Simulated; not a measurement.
# NaVF3: what changed settings do, part 2 of 4

Aim: change settings of a sound input for NaVF3 at random, sound and unsound, see how each run ends, and step back from each failure until it runs.

DFT PBE, scalar-relativistic, plane waves, PAW for the reference; the trials change it, as their inputs show.

These settings were drawn at random to show what each does; none of the numbers is a converged property of the crystal.

The input of step 2, to which the differences refer:

```yaml
crystal:
  lattice:
    - [4.167837, 0.0, 0.0]
    - [0.0, 4.167837, 0.0]
    - [0.0, 0.0, 4.167837]
  atoms:
    - { symbol: Na, position: [0.0, 0.0, 0.0] }
    - { symbol: V, position: [0.5, 0.5, 0.5], spin: 2.0 }
    - { symbol: F, position: [0.0, 0.5, 0.5] }
    - { symbol: F, position: [0.5, 0.0, 0.5] }
    - { symbol: F, position: [0.5, 0.5, 0.0] }
basis:
  ecutwfc: 420
kpoints:
  mp_grid: { grid: [4, 4, 4] }
hamiltonian:
  xc: pbe
scf:
  occupations: { method: gaussian, width: 0.1 }
  lower_state_search: "off"
output:
  forces: true
  stress: true
  eigenvalues: true
  populations: true
magnetization:
  spin_polarized: true
```

## (5) Trial 2, without the unknown key

Input file input.yaml:

```yaml
crystal:
  lattice:
    - [4.167837, 0.0, 0.0]
    - [0.0, 4.167837, 0.0]
    - [0.0, 0.0, 4.167837]
  atoms:
    - { symbol: Na, position: [0.0, 0.0, 0.0] }
    - { symbol: V, position: [0.5, 0.5, 0.5], spin: 2.44 }
    - { symbol: F, position: [0.0, 0.5, 0.5] }
    - { symbol: F, position: [0.5, 0.0, 0.5] }
    - { symbol: F, position: [0.5, 0.5, 0.0] }
basis: {}
kpoints:
  mp_grid: { grid: [4, 4, 4] }
hamiltonian:
  xc: pbe
  pseudopotentials: { kind: nc }
scf:
  occupations: { method: gaussian, width: 0.1 }
  lower_state_search: "off"
  max_iter: 94
output:
  forces: true
  stress: true
  eigenvalues: true
  populations: true
magnetization:
  spin_polarized: true
```

Run with:

```bash
> dft run input.yaml --threads 1 --pin off --max-ram 1331MiB --backend cpu --events-out ev --progress --plain --runs-dir out
```

Standard output:

```text
Warning: RAYON_NUM_THREADS=1 ignored (pool sized by the plan → 1); use --threads N
Engine: dft, x86_64-unknown-linux-gnu
Pseudopotentials: kind: nc
Pseudopotential: Na, nc, valence charge 9, recommended cutoff 1197.300995 eV (normal), Na.nc.paw
Pseudopotential: V, nc, valence charge 13, recommended cutoff 1142.878222 eV (normal), V.nc.paw
Pseudopotential: F, nc, valence charge 7, recommended cutoff 1320 eV (normal), F.nc.paw
Functional definition: PBE
  parameter kappa = 0.804
  parameter beta = 0.06672455060314922
  exchange = pbe_x(kappa = kappa, mu = beta*pi^2/3)
  correlation = pbe_c(beta = beta)
Crystal: 5 atoms, lattice volume = 72.399 Å³
Basis set: ecut = 1320 eV, 7881 PW (Γ), exchange–correlation on 100×100×100 points (8 copies of the dense FFT grid, shifted against one another)
Bands: 28, of which v1, the nominal top of the filled ones, is band 22 counted from 1 (21 counted from 0)
Symmetry: 48 space group operations
Space group: Pm-3m (ITA 221), of the structure as read, at distance tolerance 4.2e-5 Å
Magnetic group: BNS 221.92 (UNI 1594), of the structure as read, at distance tolerance 4.2e-5 Å
k-points: 10 of 64
Non-local potential: Na, projectors of the file, l = 0: 2, l = 1: 2
Non-local potential: V, projectors of the file, l = 0: 2, l = 1: 2, l = 2: 2
Non-local potential: F, projectors of the file, l = 0: 2, l = 1: 2, l = 2: 1
Initial density: superposition of atomic densities (chi_scale 0.1, normalization cell, long waves kept (reshape's long-wave potential 0.02 eV rms))
Starting moments: Σ|m| = 2.44 μB on 1 of 5 sites
Initial wavefunctions: pseudopotential atomic-orbital guess
Functional: x = pbe(κ = 0.804, μ = 0.2195149727645171), c = pbe(β = 0.06672455060314922)
SCF iter   1: F=—  HF=-5400.522763 eV  |F-HF|=—  |Δ(HF+E_count)|=         —  Δρ=1.99e-1 (↑1.99e-1 ↓1.85e-1)  dr2=1.07e2  dr2_m=5.65e-1  M=2.964 μB ∫|m|=3.088 μB  β_m=1.00  ethr=3.10e-3  ⟨swp⟩=6.8  Hψ=2695  notcnv=0
preconditioner: auto → Kerker (q_TF=auto, 2.501 Å⁻¹)  [metal: Δε(μ)=0.028 eV  Ē_g=10.241 eV  σ=0.100 eV  W_gap=0.16  n_scr=18 (ndim 8)  ℏωp=22.7 eV  f_vac=0.014  D(μ)=7.43/eV (n_scr^D=92)]
spin=Collinear: Kerker preconditioning applied to the charge; magnetization (m = ρ↑ − ρ↓) channel mixes plain (no charge-response kernel on spin).
SCF iter   2: F=—  HF=-5389.143219 eV  |F-HF|=—  |Δ(HF+E_count)|=    1.14e1  Δρ=7.39e-2 (↑7.39e-2 ↓3.77e-2)  dr2=2.68e0  dr2_m=8.76e-1  M=2.969 μB ∫|m|=3.027 μB  β_m=1.00  ethr=3.10e-3  ⟨swp⟩=4.8  Hψ=1549  notcnv=0  defer=23
SCF iter   3: F=—  HF=-5389.051409 eV  |F-HF|=—  |Δ(HF+E_count)|=   9.18e-2  Δρ=3.79e-2 (↑3.79e-2 ↓2.72e-2)  dr2=1.42e0  dr2_m=4.51e-2  M=2.979 μB ∫|m|=3.036 μB  β_m=1.00  ethr=3.10e-3  ⟨swp⟩=3.1  Hψ=1259  notcnv=0  defer=23
SCF iter   4: F=—  HF=-5388.536399 eV  |F-HF|=—  |Δ(HF+E_count)|=   5.15e-1  Δρ=1.30e-2 (↑1.30e-2 ↓1.18e-2)  dr2=2.34e-1  dr2_m=3.16e-3  M=2.969 μB ∫|m|=3.025 μB  β_m=0.30  ethr=3.10e-3  ⟨swp⟩=2.6  Hψ=1167  notcnv=0  defer=28
Mixer restart at iter 4: flushing history
spin-set hold released at iteration 4 (site moments contracting): the magnetisation degrees of freedom join the quasi-Newton model from the next iteration; the mixer history was flushed
SCF iter   5: F=—  HF=-5388.514946 eV  |F-HF|=—  |Δ(HF+E_count)|=   2.15e-2  Δρ=8.72e-3 (↑8.72e-3 ↓7.69e-3)  dr2=1.26e-1  dr2_m=1.92e-3  M=2.969 μB ∫|m|=3.025 μB  β_m=0.62  ethr=5.45e-4  ⟨swp⟩=1.9  Hψ=581  notcnv=0  defer=28
SCF iter   6: F=—  HF=-5388.506785 eV  |F-HF|=—  |Δ(HF+E_count)|=   8.16e-3  Δρ=2.71e-3 (↑2.71e-3 ↓2.55e-3)  dr2=2.63e-2  dr2_m=5.36e-5  M=2.969 μB ∫|m|=3.024 μB  β_m=0.73  ethr=2.93e-4  ⟨swp⟩=2.5  Hψ=881  notcnv=0  defer=28
SCF iter   7: F=—  HF=-5388.510427 eV  |F-HF|=—  |Δ(HF+E_count)|=   3.64e-3  Δρ=6.97e-4 (↑6.97e-4 ↓6.34e-4)  dr2=1.25e-3  dr2_m=1.84e-5  M=2.969 μB ∫|m|=3.023 μB  β_m=0.80  ethr=6.12e-5  ⟨swp⟩=2.1  Hψ=950  notcnv=0  defer=27
SCF iter   8: F=—  HF=-5388.512053 eV  |F-HF|=—  |Δ(HF+E_count)|=   1.63e-3  Δρ=2.51e-4 (↑2.51e-4 ↓1.98e-4)  dr2=9.13e-5  dr2_m=3.25e-6  M=2.969 μB ∫|m|=3.023 μB  β_m=0.90  ethr=2.91e-6  ⟨swp⟩=2.0  Hψ=870  notcnv=0  defer=27
SCF iter   9: F=—  HF=-5388.511697 eV  |F-HF|=—  |Δ(HF+E_count)|=   3.55e-4  Δρ=6.97e-5 (↑6.97e-5 ↓5.53e-5)  dr2=5.84e-6  dr2_m=2.37e-7  M=2.969 μB ∫|m|=3.023 μB  β_m=0.90  ethr=2.12e-7  ⟨swp⟩=2.4  Hψ=963  notcnv=0  defer=27
SCF iter  10: F=—  HF=-5388.511715 eV  |F-HF|=—  |Δ(HF+E_count)|=   1.81e-5  Δρ=1.80e-5 (↑1.80e-5 ↓1.63e-5)  dr2=7.48e-7  dr2_m=8.87e-9  M=2.969 μB ∫|m|=3.023 μB  β_m=0.95  ethr=1.36e-8  ⟨swp⟩=2.8  Hψ=942  notcnv=0  defer=27
iter 11 met the thresholds in force, and the SCF goes on: an eigenvalue changes by 0.83 meV, over its tolerance of 0.50 meV (output.eigenvalues, Limitations)
SCF iter  11: F=-5388.511719 eV  HF=-5388.511719 eV  |F-HF|=5.53e-8  |Δ(HF+E_count)|=   3.38e-6  Δρ=4.05e-6 (↑4.05e-6 ↓3.79e-6)  dr2=5.60e-8  dr2_m=5.06e-10  M=2.969 μB ∫|m|=3.023 μB  β_m=0.97  ethr=2.33e-10  ⟨swp⟩=11.7  Hψ=3118  notcnv=0
SCF iter  12: F=-5388.511719 eV  HF=-5388.511719 eV  |F-HF|=1.02e-9  |Δ(HF+E_count)|=   7.25e-8  Δρ=1.36e-6 (↑1.36e-6 ↓1.36e-6)  dr2=1.31e-8  dr2_m=3.48e-11  M=2.969 μB ∫|m|=3.023 μB  ethr=1.30e-10  ⟨swp⟩=3.0  Hψ=2082  notcnv=0
SCF 1 converged in 12 iterations: F = -5388.511719 eV  dr2 = 1.31e-8
SCF converged after 12 iterations
an eigenvalue changed by more than its tolerance at an iteration that met the thresholds in force, so the SCF went on 1 time: the last check found none over its tolerance
Magnetization: 2.9688 μB (22.9844 up, 20.0156 down)
Absolute magnetization: 3.0231 μB (∫|ρ↑−ρ↓|)
Spin contamination: 0.0042 ħ² per cell (⟨S²⟩ above its minimum at these occupations)
Per-site moments (μB) at R_I (Å): [(0.0012594742304183118, 1.215681144801831), (2.2192400930685907, 0.8596163812500001), (0.030572215384500525, 0.8596163812500001), (0.030572215384500778, 0.8596163812500001), (0.030572215384500938, 0.8596163812500001)]
Free energy (F): -5388.511719 eV
Harris-Foulkes:  -5388.511719 eV  (|F-HF|=1.02e-9)
Internal energy: -5388.508418 eV  (E = F + TS)
E sigma→0 (E₀):  -5388.510068 eV
Entropy (-TS):   -0.003301 eV (-0.660 meV/atom)
Fermi energy:    7.306109 eV
--- Per-component energies (eV) ---
  E_band       = -592.456155
  E_kinetic    = 3034.075975
  E_local      = -5462.932035  (includes V_loc(G=0)·N_el)
  E_nonlocal   = -620.971466
  E_hartree    = 1775.824358
  E_xc         = -1077.792804
  E_vxc        = -1094.273862  (∫ρ·V_xc dr)
  E_ewald      = -3036.712445
  E_smearing   = -0.003301  (= −TS)
  E_closure    = 0.000000  (closes the sum)
  Σ components = -5388.511719   (vs F -5388.511719, Δ=0.00e0)
--- Forces (eV/Å), atoms counted from 1 ---
  atom   1  Na     0.00000000     0.00000000    -0.00000000
  atom   2  V      0.00000000     0.00000000     0.00000000
  atom   3  F      0.00000000    -0.00000000     0.00000000
  atom   4  F      0.00000000    -0.00000000     0.00000000
  atom   5  F     -0.00000000    -0.00000000     0.00000000
  max |Σ_I F_I| component: 1.56e-28 eV/Å
--- Stress (GPa, compression-positive) ---
       -2.478314       0.000000       0.000000
        0.000000      -2.478314       0.000000
       -0.000000       0.000000      -2.478314
  P = ⅓ Tr σ = -2.4783 GPa (-24.783 kbar)
--- Band table (eV; the first three rows and the last of 20) ---
  k-point 0 ↑: bands = ["-57.9821", "-47.1851", "-31.9274", "-31.9274", "-31.9274", "-19.0890", "-19.0890", "-19.0890", "-18.4873", "-18.0967", "-18.0967", "-0.5974", "-0.5974", "-0.5974", "0.7976", "0.7976", "0.7976", "0.9066", "0.9066", "0.9066", "6.1860", "6.1860", "6.1860", "6.8358", "8.0240", "8.0240", "14.4934", "14.4934"]
  k-point 1 ↑: bands = ["-57.9819", "-47.1850", "-31.9407", "-31.9272", "-31.9272", "-19.1054", "-19.0887", "-19.0887", "-18.4041", "-18.0945", "-18.0757", "-0.8486", "-0.5007", "-0.5007", "0.3850", "0.5845", "0.5845", "0.7291", "0.8719", "0.8719", "6.2009", "6.4927", "6.4927", "7.6119", "8.0357", "8.6471", "12.3329", "15.0091"]
  k-point 2 ↑: bands = ["-57.9818", "-47.1850", "-31.9540", "-31.9269", "-31.9269", "-19.1205", "-19.0884", "-19.0884", "-18.3238", "-18.0923", "-18.0516", "-1.1447", "-0.3494", "-0.3494", "0.0137", "0.2986", "0.2986", "0.6622", "0.8693", "0.8693", "6.2159", "6.7926", "6.7926", "8.0466", "8.5946", "9.4369", "10.6165", "15.6262"]
  k-point 9 ↓: bands = ["-55.3855", "-47.1843", "-29.3558", "-29.3558", "-29.3558", "-19.0934", "-19.0934", "-19.0934", "-17.9634", "-17.9634", "-17.9634", "-1.5849", "-0.6272", "-0.6272", "-0.4960", "-0.4960", "-0.4960", "1.3857", "1.3857", "1.3857", "10.2835", "10.2835", "10.2835", "10.9416", "11.3531", "11.3531", "13.8954", "13.8954"]
--- Löwdin populations: 5 sites ---
  site symbol       q [e]    m [muB]
     0     Na      8.2156    -0.0002
     1      V     11.8612     2.8848
     2      F      7.6021     0.0232
     3      F      7.6021     0.0232
     4      F      7.6021     0.0232
  spilling = 0.002717 (of n_electrons = 43.000000)
```

Wall time 34 s (1 thread of an x86-64 CPU, shared host); peak memory 0.56 GiB.

The run converges in 12 SCF iterations on 10 irreducible k-points: pressure -2.48 GPa, no gap on the mesh, cell moment 2.97 μB.

## (6) Trial 3

Edit input.yaml of step 2 so:

```diff
@@ -7,3 +7,3 @@
     - { symbol: Na, position: [0.0, 0.0, 0.0] }
-    - { symbol: V, position: [0.5, 0.5, 0.5], spin: 2.0 }
+    - { symbol: V, position: [0.5, 0.5, 0.5], spin: 4.0 }
     - { symbol: F, position: [0.0, 0.5, 0.5] }
@@ -12,3 +12,3 @@
 basis:
-  ecutwfc: 420
+  ecutwfc: 0
 kpoints:
@@ -17,2 +17,3 @@
   xc: pbe
+  hubbard: { sites: [{ species: V, l: p, u_eff: 3.0, u: 4.0 }] }
 scf:
@@ -20,2 +21,3 @@
   lower_state_search: "off"
+  max_iter: 40
 output:
@@ -27 +29,2 @@
   spin_polarized: true
+  magnetic_field: 300
```

Run with:

```bash
> dft run input.yaml --threads 1 --pin off --max-ram 1331MiB --backend cpu --events-out ev --progress --plain --runs-dir out
```

Standard output:

```text
Error: invalid value for `basis.ecutwfc`: must be finite and > 0; got 0 eV
```

It took 0.42 s on 1 thread, shared host; peak memory 0.09 GiB.

The program refuses the input.

The trial was not followed further.

## (7) Trial 4

Edit input.yaml of step 2 so:

```diff
@@ -7,3 +7,3 @@
     - { symbol: Na, position: [0.0, 0.0, 0.0] }
-    - { symbol: V, position: [0.5, 0.5, 0.5], spin: 2.0 }
+    - { symbol: V, position: [0.5, 0.5, 0.5], spin: 2.44 }
     - { symbol: F, position: [0.0, 0.5, 0.5] }
@@ -11,2 +11,3 @@
     - { symbol: F, position: [0.5, 0.5, 0.0] }
+total_charge: 43
 basis:
@@ -14,3 +15,3 @@
 kpoints:
-  mp_grid: { grid: [4, 4, 4] }
+  mp_grid: { grid: [2, 2, 1], shift: [0.49, 0.7, 0.97] }
 hamiltonian:
@@ -20,2 +21,4 @@
   lower_state_search: "off"
+  n_extra_bands: 12
+  max_iter: 82
 output:
```

Run with:

```bash
> dft run input.yaml --threads 1 --pin off --max-ram 1331MiB --backend cpu --events-out ev --progress --plain --runs-dir out
```

Standard output:

```text
Error: inconsistent input (total_charge): 43 leaves 0.000 electrons of the 43 valence electrons — a charged cell must keep at least one electron
```

It took 0.3 s on 1 thread, shared host; peak memory 0.08 GiB.

The program refuses the input.

(Part 2 of 4 ends here.)
